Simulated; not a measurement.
# BGeH3 (triplet): correlated methods under varied settings at a displaced geometry (v2)

What do other methods and options give for BGeH3 (triplet) at this geometry, and how long do they take?

Computed with an electronic-structure code, Gaussian basis. Level: the settings change from run to run.

23 further runs of the same task are left out: 1 for a mislabelled method, 2 for a known fault of the program, 8 that didn't finish, 12 set aside as unsound or not needed.

### 1 The system

The geometry is a PBE0/def2-TZVP stationary point (not a proven minimum) with its atoms shifted at random (size 0.100 Å). No spin-orbit coupling is included. The filled d shell of Ge may be among the frozen orbitals whatever the setting's name suggests; the logs give the count.

5 atoms, charge 0, spin multiplicity 3.

Atoms are counted from 1 here; the program's logs count them from 0.

Bond lengths: Ge1–B2 2.034 Å, Ge1–H3 1.487 Å, Ge1–H4 1.552 Å, Ge1–H5 1.551 Å. Angles: B2–Ge1–H3 116.0°, B2–Ge1–H4 98.8°, B2–Ge1–H5 111.8°, H3–Ge1–H4 108.7°, H3–Ge1–H5 116.3°, H4–Ge1–H5 102.8°.

Coordinates:

```xyz
5

Ge    0.0215    0.0013    0.2364
B    -0.1124    0.0097   -1.7934
H     0.5836    1.2295    0.8572
H    -1.4918   -0.0781    0.5731
H     0.5638   -1.3493    0.7725
```

### 2 CCSD(T) on UHF/6-31G

Input file in.yaml:

```yaml
crystal:
  periodic: [false, false, false]
  atoms:
    - {symbol: Ge, position_ang: [0.021502, 0.001305, 0.236353]}
    - {symbol: B, position_ang: [-0.112361, 0.009681, -1.793449]}
    - {symbol: H, position_ang: [0.583619, 1.229488, 0.857152]}
    - {symbol: H, position_ang: [-1.491849, -0.078108, 0.573133]}
    - {symbol: H, position_ang: [0.563824, -1.349300, 0.772482]}
basis:
  gaussian: {orbitals: 6-31G}
magnetization: {spin_polarized: true, initial_magnetization: 2}
correlation: {method: ccsd_t, electrons: valence}
```

Launch:

```
dft run in.yaml --threads 1 --pin off --events-out ev --progress --plain --max-ram 2393MiB
```

Log, cut to the lines that bear on the results:

```text
Functional definition: HF
  name "HF"
  cite "Fock, Z. Phys. 61, 126 (1930) doi:10.1007/BF01340294"
  parent pbe
[...]
472 factors; integrals over basis functions are off by at most 4.3e-4 eV
[...]
mean field -57178.85026563 eV, -2101.2839900451 hartree, gradient 5.6e-6 eV, S^2 2.002252; 8 other end points of the search recorded, 0 dependent functions left out
determinant -57178.85026563 eV, -2101.2839900451 hartree, with singles and doubles -57185.61063222 eV, -2101.5324289351 hartree
determinant -57178.72384505 eV, -2101.2793441745 hartree, with singles and doubles -57185.46907645 eV, -2101.5272268566 hartree
determinant -57176.56267696 eV, -2101.1999227122 hartree, with singles and doubles -57183.22096502 eV, -2101.4446102853 hartree
determinant -57178.85026563 eV, -2101.2839900451 hartree, with singles and doubles -57185.61020588 eV, -2101.5324132674 hartree
determinant -57178.72384505 eV, -2101.2793441745 hartree, with singles and doubles -57185.46859162 eV, -2101.5272090393 hartree
10 core orbitals not correlated: weight in the atoms' cores, before any rotation towards them, 1.000 or more for the frozen orbitals, at most 0.000 for the correlated occupied ones
reference -57178.85026563 eV, -2101.2839900451 hartree; 11, 9 occupied and 23, 25 virtual orbitals, 472 factors
second order -6.33785744 eV of doubles, -0.00000000 eV of singles
cycle   1  -6.75994058 eV  change   -3.3e-7 eV  update   2.4e-6
perturbative correction -0.09714396 eV, -0.0035699746 hartree
Total energy: -57185.70735017 eV, -2101.5359832541 hartree
```

Wall time 6.5 s (1 thread of Arm Neoverse V1, shared host).

From the report: ⟨S²⟩ of the determinant 2.002 (pure triplet: 2.00); correlation -6.8571 eV; T1 0.012; largest double amplitude 0.05.

### 3 CCSD(T) on UHF/STO-3G

in.yaml, as its differences from that of step 2:

```diff
@@ -9,4 +9,4 @@
 basis:
-  gaussian: {orbitals: 6-31G}
+  gaussian: {orbitals: STO-3G}
 magnetization: {spin_polarized: true, initial_magnetization: 2}
-correlation: {method: ccsd_t, electrons: valence}
+correlation: {method: ccsd_t, electrons: all, diis_vectors: 4}
```

The command is unchanged.

Log, cut to the lines that bear on the results:

```text
Functional definition: HF
  name "HF"
  cite "Fock, Z. Phys. 61, 126 (1930) doi:10.1007/BF01340294"
  parent pbe
[...]
284 factors; integrals over basis functions are off by at most 4.4e-5 eV
[...]
mean field -56537.14386182 eV, -2077.7017146694 hartree, gradient 3.0e-6 eV, S^2 2.001079; 9 other end points of the search recorded, 0 dependent functions left out
determinant -56537.14386182 eV, -2077.7017146694 hartree, with singles and doubles -56539.22397977 eV, -2077.7781575939 hartree
determinant -56537.05208851 eV, -2077.6983420625 hartree, with singles and doubles -56539.12865326 eV, -2077.7746544094 hartree
determinant -56534.15653721 eV, -2077.5919325147 hartree, with singles and doubles -56536.06949113 eV, -2077.6622322746 hartree
determinant -56537.14386182 eV, -2077.7017146694 hartree, with singles and doubles -56539.22461766 eV, -2077.7781810360 hartree
determinant -56537.05208851 eV, -2077.6983420625 hartree, with singles and doubles -56539.12929591 eV, -2077.7746780262 hartree
reference -56537.14386182 eV, -2077.7017146694 hartree; 21, 19 occupied and 5, 7 virtual orbitals, 284 factors
second order -1.37439947 eV of doubles, -0.00000000 eV of singles
cycle   1  -2.08075838 eV  change   -2.5e-6 eV  update   4.6e-6
perturbative correction -0.02723034 eV, -0.0010006966 hartree
Total energy: -56539.25185054 eV, -2077.7791818260 hartree
```

Wall time 3.7 s (1 thread of Arm Neoverse V1, shared host).

From the report: ⟨S²⟩ of the determinant 2.001 (pure triplet: 2.00); correlation -2.1080 eV; T1 0.006; largest double amplitude 0.07.

### 4 NEVPT2(6,5)/cc-pVDZ

in.yaml, as its differences from that of step 3:

```diff
@@ -9,4 +9,7 @@
 basis:
-  gaussian: {orbitals: STO-3G}
-magnetization: {spin_polarized: true, initial_magnetization: 2}
-correlation: {method: ccsd_t, electrons: all, diis_vectors: 4}
+  gaussian: {orbitals: cc-pVDZ}
+magnetization: {spin_polarized: false, initial_magnetization: 2}
+correlation: {method: sc_nevpt2, electrons: outside_noble_gas, active_space: {window: {electrons: 6, orbitals: 5}, states: [{multiplicity: 3, weights: [0.5, 1]}], root: 0}}
+accuracy: high
+scf: {lower_state_search: off}
+output: {forces: true}
```

The command is unchanged.

Log, cut to the lines that bear on the results:

```text
Functional definition: HF
  name "HF"
  cite "Fock, Z. Phys. 61, 126 (1930) doi:10.1007/BF01340294"
  parent pbe
[...]
1264 factors; integrals over basis functions are off by at most 4.7e-9 eV
[...]
mean field -57187.82906584 eV, -2101.6139548670 hartree, gradient 2.7e-8 eV, S^2 2.000000; 0 other end points of the search recorded, 0 dependent functions left out
reference -57187.82906584 eV, -2101.6139548670 hartree; 21, 19 occupied and 35, 37 virtual orbitals, 1264 factors
state -57187.98982614 eV, -2101.6198626988 hartree
state -57187.88293838 eV, -2101.6159346463 hartree
state -57187.98982614 eV, -2101.6198626988 hartree; corrected -57191.48549104 eV, -2101.7483260146 hartree
state -57187.88293838 eV, -2101.6159346463 hartree; corrected -57191.33809075 eV, -2101.7429091537 hartree
[...]
Total energy: -57191.48549104 eV, -2101.7483260146 hartree
Atom 0 at     0.021502     0.001305     0.236353 Å, force    -1.050589    -1.190006     0.048836 eV/Å
Atom 1 at    -0.112361     0.009681    -1.793449 Å, force     0.109712     0.088018    -0.498810 eV/Å
Atom 2 at     0.583619     1.229488     0.857152 Å, force     0.593906     0.680113     0.409889 eV/Å
Atom 3 at    -1.491849    -0.078108     0.573133 Å, force     0.082109     0.113448     0.001587 eV/Å
Atom 4 at     0.563824    -1.349300     0.772482 Å, force     0.264862     0.308427     0.038498 eV/Å
Dipole moment:     0.095000     0.038568     0.139196 e Å
Checks for a lower state left out: stability, starts, cluster_reference, orbital_swaps, neighbouring_geometries, increment
```

Wall time 7 s (1 thread of Arm Neoverse V1, shared host).

From the report: 100 determinants; active occupations (of the averaged states) 2.00, 1.98, 0.99, 0.67, 0.35.

### 5 NEVPT2(6,5)/cc-pVDZ

in.yaml, as its differences from that of step 4:

```diff
@@ -11,5 +11,3 @@
 magnetization: {spin_polarized: false, initial_magnetization: 2}
-correlation: {method: sc_nevpt2, electrons: outside_noble_gas, active_space: {window: {electrons: 6, orbitals: 5}, states: [{multiplicity: 3, weights: [0.5, 1]}], root: 0}}
+correlation: {method: sc_nevpt2, electrons: outside_noble_gas, active_space: {window: {electrons: 6, orbitals: 5}}}
 accuracy: high
-scf: {lower_state_search: off}
-output: {forces: true}
```

Same command.

Log, cut to the lines that bear on the results:

```text
Functional definition: HF
  name "HF"
  cite "Fock, Z. Phys. 61, 126 (1930) doi:10.1007/BF01340294"
  parent pbe
[...]
1264 factors; integrals over basis functions are off by at most 4.7e-9 eV
[...]
mean field -57187.82906584 eV, -2101.6139548670 hartree, gradient 2.7e-8 eV, S^2 2.000000; 4 other end points of the search recorded, 0 dependent functions left out
reference -57187.82906584 eV, -2101.6139548670 hartree; 21, 19 occupied and 35, 37 virtual orbitals, 1264 factors
state -57188.23485018 eV, -2101.6288671664 hartree
state -57188.23485018 eV, -2101.6288671664 hartree; corrected -57191.39219818 eV, -2101.7448975651 hartree
state -57188.12762084 eV, -2101.6249265607 hartree
state -57188.12762084 eV, -2101.6249265607 hartree; corrected -57191.44085605 eV, -2101.7466857088 hartree
state -57188.12762084 eV, -2101.6249265607 hartree; corrected -57191.44085605 eV, -2101.7466857088 hartree
state -57188.22713447 eV, -2101.6285836193 hartree
state -57188.22713447 eV, -2101.6285836193 hartree; corrected -57191.44295711 eV, -2101.7467629214 hartree
state -57188.22713447 eV, -2101.6285836193 hartree; corrected -57191.44295711 eV, -2101.7467629214 hartree
state -57188.20793761 eV, -2101.6278781474 hartree
state -57188.20793761 eV, -2101.6278781474 hartree; corrected -57191.37552243 eV, -2101.7442847428 hartree
state -57188.22713447 eV, -2101.6285836193 hartree; corrected -57191.44295711 eV, -2101.7467629214 hartree
WARN: the results are in doubt because another end's mean lies 0.008 eV lower, and its corrected mean 0.051 eV higher
Total energy: -57191.44295711 eV, -2101.7467629214 hartree
In doubt: another end's mean lies 0.008 eV lower, and its corrected mean 0.051 eV higher
```

Wall time 26 s (1 thread of Arm Neoverse V1, shared host).

From the report: 100 determinants; active occupations 2.00, 1.98, 1.00, 1.00, 0.02. The program marks this result as in doubt; its last lines say why.

### 6 CCSD on ROHF/cc-pVDZ

in.yaml, as its differences from that of step 5:

```diff
@@ -11,3 +11,3 @@
 magnetization: {spin_polarized: false, initial_magnetization: 2}
-correlation: {method: sc_nevpt2, electrons: outside_noble_gas, active_space: {window: {electrons: 6, orbitals: 5}}}
+correlation: {method: ccsd, electrons: outside_noble_gas, diis_vectors: 2}
 accuracy: high
```

Same command.

Log, cut to the lines that bear on the results:

```text
Functional definition: HF
  name "HF"
  cite "Fock, Z. Phys. 61, 126 (1930) doi:10.1007/BF01340294"
  parent pbe
[...]
1264 factors; integrals over basis functions are off by at most 4.7e-9 eV
[...]
mean field -57187.82906584 eV, -2101.6139548670 hartree, gradient 2.7e-8 eV, S^2 2.000000; 8 other end points of the search recorded, 0 dependent functions left out
[...]
determinant -57187.82906584 eV, -2101.6139548670 hartree, with singles and doubles -57192.57169701 eV, -2101.7882433476 hartree
determinant -57187.70067457 eV, -2101.6092365748 hartree, with singles and doubles -57192.43379312 eV, -2101.7831754731 hartree
determinant -57185.01663515 eV, -2101.5105999453 hartree, with singles and doubles -57190.26231885 eV, -2101.7033752655 hartree
determinant -57187.82906584 eV, -2101.6139548670 hartree, with singles and doubles -57192.57233040 eV, -2101.7882666244 hartree
determinant -57187.70067457 eV, -2101.6092365748 hartree, with singles and doubles -57192.43441734 eV, -2101.7831984127 hartree
15 core orbitals not correlated: weight in the atoms' cores, before any rotation towards them, 0.999 or more for the frozen orbitals, at most 0.000 for the correlated occupied ones
reference -57187.82906584 eV, -2101.6139548670 hartree; 6, 4 occupied and 35, 37 virtual orbitals, 1264 factors
second order -3.67488585 eV of doubles, -0.03479322 eV of singles
cycle   1  -4.74326736 eV  change   -2.8e-6 eV  update   1.8e-6
[...]
cycle  46  -4.74326977 eV  change  -4.7e-11 eV  update   1.1e-9
Total energy: -57192.57233562 eV, -2101.7882668160 hartree
```

Run time: 15 s. Hardware: 1 thread of Arm Neoverse V1, shared host.

From the report: correlation -4.7433 eV; T1 0.024; largest double amplitude 0.04.

### 7 The runs in one table

Where basis and cores are those of an earlier UCCSDT(Q)/cc-pVDZ run (-57192.7274 eV), and the state is the same kind, the miss against it is given. † marks a result that the program doubts.

```tsv
level	correlated	functions	energy (eV)	from UCCSDT(Q) (meV)	time
CCSD(T) on UHF/6-31G	valence	44	-57185.7074		6.5 s
CCSD(T) on UHF/STO-3G	all	26	-56539.2519		3.7 s
NEVPT2(6,5)/cc-pVDZ (lowest root of an average)	outside noble gas	56	-57191.4855		7 s
NEVPT2(6,5)/cc-pVDZ †	outside noble gas	56	-57191.4430	1284.4	26 s
CCSD on ROHF/cc-pVDZ	outside noble gas	56	-57192.5723	155.1	15 s
```

### 8 Outcome

| quantity | value |
| --- | --- |
| runs | 5 |
| quickest | CCSD(T) on UHF/STO-3G, 3.7 s |
| slowest | NEVPT2(6,5)/cc-pVDZ †, 26 s |

**Reading.** Total energies in different bases, with other cores or another treatment of relativity can't be set against each other. NEVPT2(6,5)/cc-pVDZ † took 7 times as long as CCSD(T) on UHF/STO-3G; the jobs differ in more than the method. Among the correlated runs with a miss given, it spans +155 to +1284 meV.
